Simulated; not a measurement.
Wanted: the native input for a run.

```
Task                : single point
Functional          : HF
Potentials or basis : built-in PAW
Cutoff              : 420 eV (not typed: the program's choice for these potentials)
k mesh              : 4 × 4 × 4
Occupations         : fermi-dirac, width 0.05 eV
Spin                : no spin polarisation
```

The system is TeAs.

```xyz
2
Lattice="0.0000 2.9677 2.9677 2.9677 0.0000 2.9677 2.9677 2.9677 0.0000" Properties=species:S:1:pos:R:3 pbc="T T T"
Te    2.9677    2.9677    2.9677
As    0.0000    0.0000    0.0000
```

The cell comes from a database or a generator and needn't be the stable form of this composition.

One way to write it, as run:

input

```
crystal:
  lattice:
    - [0.0, 2.967667, 2.967667]
    - [2.967667, 0.0, 2.967667]
    - [2.967667, 2.967667, 0.0]
  atoms:
    - { symbol: Te, position: [0.5, 0.5, 0.5] }
    - { symbol: As, position: [0.0, 0.0, 0.0] }
hamiltonian:
  xc: hf
  pseudopotentials: { kind: paw }
kpoints:
  mp_grid: { grid: [4, 4, 4] }
scf:
  occupations: { method: fermi_dirac, width: 0.05 }
output:
  forces: true
  stress: true
  eigenvalues: true
```

It gave:

```
Pressure               : 1.2 GPa
Band gap on the k mesh : none (metal or under the smearing width)
```

Caveat: the k mesh is coarse (spacing up to 0.46 Å⁻¹), so the values aren't converged, least of all with exact exchange; the PAW data sets come from PBE, with cores solved anew for the run's functional, which leaves a small shift of forces and pressure; the thresholds are loose for stress.

It took 35 s on 1 × NVIDIA H100 80GB HBM3 with 2 threads of AMD EPYC 7R13 Processor (Zen 3), on a shared host, peak memory 1.6 GiB.
